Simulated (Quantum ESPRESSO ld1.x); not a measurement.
# Ionising neptunium step by step, Np⁶⁶⁺ to Np⁷⁶⁺

How much does each further electron of neptunium cost? Each ion is computed in its NIST ground configuration. Each value is a difference of total energies (Δ-SCF).

The numbers are computed with Quantum ESPRESSO ld1.x 7.5 (Dirac Kohn-Sham, LDA (Slater exchange, Perdew-Zunger correlation), spin-unpolarised, spherical densities, point nucleus; open shells are shared between the two j in proportion to 2j + 1), except any that are marked as measured or tabulated.

## Step 1: The system

* element: neptunium (Z = 93)
* charges: 66 to 76
* first configuration: [Ar] 3d9
* last configuration: [Ne] 3s2 3p5

Outer shells as boxes (Hund's rule):

Np⁶⁶⁺
```
[Ar] core
3d [↑↓][↑↓][↑↓][↑↓][↑ ]
```

Np⁷⁶⁺
```
[Ne] core
3s [↑↓]
3p [↑↓][↑↓][↑ ]
```

## Step 2: Np⁶⁶⁺, [Ar] 3d9

The input, ld1.in:

```fortran
 &input
    atom='Np',
    iswitch=1,
    rel=2,
    dft='PZ',
    config='[Ar] 3d9 4s0 4p0',
    rel_dist='average',
    verbosity='high',
    lsmall=.true.,
    prefix='ld1',
    max_out_wfc=37,
    file_charge='ld1.rho',
 /
```

## Step 3: Np⁶⁷⁺, [Ar] 3d8

Edit ld1.in of step 2 so:

```diff
@@ -5,3 +5,3 @@
     dft='PZ',
-    config='[Ar] 3d9 4s0 4p0',
+    config='[Ar] 3d8 4s0 4p0',
     rel_dist='average',
```

## Step 4: Np⁶⁸⁺, [Ar] 3d7

Edit ld1.in of step 3 so:

```diff
@@ -5,3 +5,3 @@
     dft='PZ',
-    config='[Ar] 3d8 4s0 4p0',
+    config='[Ar] 3d7 4s0 4p0',
     rel_dist='average',
```

## Step 5: Np⁶⁹⁺, [Ar] 3d6

Edit ld1.in of step 4 so:

```diff
@@ -5,3 +5,3 @@
     dft='PZ',
-    config='[Ar] 3d7 4s0 4p0',
+    config='[Ar] 3d6',
     rel_dist='average',
```

## Step 6: Np⁷⁰⁺, [Ar] 3d5

Edit ld1.in of step 5 so:

```diff
@@ -5,3 +5,3 @@
     dft='PZ',
-    config='[Ar] 3d6',
+    config='[Ar] 3d5',
     rel_dist='average',
```

## Step 7: Np⁷¹⁺, [Ar] 3d4

Edit ld1.in of step 6 so:

```diff
@@ -5,3 +5,3 @@
     dft='PZ',
-    config='[Ar] 3d5',
+    config='[Ar] 3d4 4s0 4p0',
     rel_dist='average',
```

## Step 8: Np⁷²⁺, [Ar] 3d3

Edit ld1.in of step 7 so:

```diff
@@ -5,3 +5,3 @@
     dft='PZ',
-    config='[Ar] 3d4 4s0 4p0',
+    config='[Ar] 3d3',
     rel_dist='average',
```

## Step 9: Np⁷³⁺, [Ar] 3d2

Edit ld1.in of step 8 so:

```diff
@@ -5,3 +5,3 @@
     dft='PZ',
-    config='[Ar] 3d3',
+    config='[Ar] 3d2',
     rel_dist='average',
```

## Step 10: Np⁷⁴⁺, [Ar] 3d1

Edit ld1.in of step 9 so:

```diff
@@ -5,3 +5,3 @@
     dft='PZ',
-    config='[Ar] 3d2',
+    config='[Ar] 3d1 4s0 4p0',
     rel_dist='average',
```

## Step 11: Np⁷⁵⁺, [Ar]

Edit ld1.in of step 10 so:

```diff
@@ -5,3 +5,3 @@
     dft='PZ',
-    config='[Ar] 3d1 4s0 4p0',
+    config='[Ar]',
     rel_dist='average',
```

## Step 12: Np⁷⁶⁺, [Ne] 3s2 3p5

Edit ld1.in of step 11 so:

```diff
@@ -5,3 +5,3 @@
     dft='PZ',
-    config='[Ar]',
+    config='[Ne] 3s2 3p5',
     rel_dist='average',
```

**Question.** What will these runs give? Wanted: for each run, species; configuration; Δ-SCF; −ε(HOMO); NIST; error.

As calculated:

```
species  configuration  Δ-SCF (eV)  −ε(HOMO) (eV)      NIST (eV)  error (%)
  Np⁶⁶⁺       [Ar] 3d9      7867.8         7697.0  7770 (theory)       +1.3
  Np⁶⁷⁺       [Ar] 3d8      8045.1         7872.3  7950 (theory)       +1.2
  Np⁶⁸⁺       [Ar] 3d7      8223.8         8049.1  8130 (theory)       +1.2
  Np⁶⁹⁺       [Ar] 3d6      8404.0         8227.4  8310 (theory)       +1.1
  Np⁷⁰⁺       [Ar] 3d5      8585.7         8407.0  8480 (theory)       +1.2
  Np⁷¹⁺       [Ar] 3d4      8768.7         8588.1  8890 (theory)       -1.4
  Np⁷²⁺       [Ar] 3d3      8953.0         8770.4  9070 (theory)       -1.3
  Np⁷³⁺       [Ar] 3d2      9138.7         8954.1  9270 (theory)       -1.4
  Np⁷⁴⁺       [Ar] 3d1      9325.6         9139.1  9450 (theory)       -1.3
  Np⁷⁵⁺           [Ar]     10352.6         9903.8  9970 (theory)       +3.8
```

Reference values: NIST Atomic Spectra Database (exp. measured, semi-emp. semi-empirical, theory a theoretical value adopted there). The steepest step, after dividing by the final charge, comes at Np⁷⁵⁺ in [Ar], where the value goes from 9325.6 to 10352.6 eV. There the highest level belongs to another shell. Minus the highest eigenvalue gives 96 to 98 % of the Δ-SCF value along the ladder. Spin polarisation and multiplet splitting are left out, so open shells lie too high by an amount that depends on their filling. Sharing an open shell by 2j + 1 raises it above the true ground level by a part of the spin-orbit splitting, which enters the differences from NIST.

Timing: 11 timed runs behind this took 0.77 to 1.1 s of wall time each (median 0.85 s), on one thread (processor not recorded).
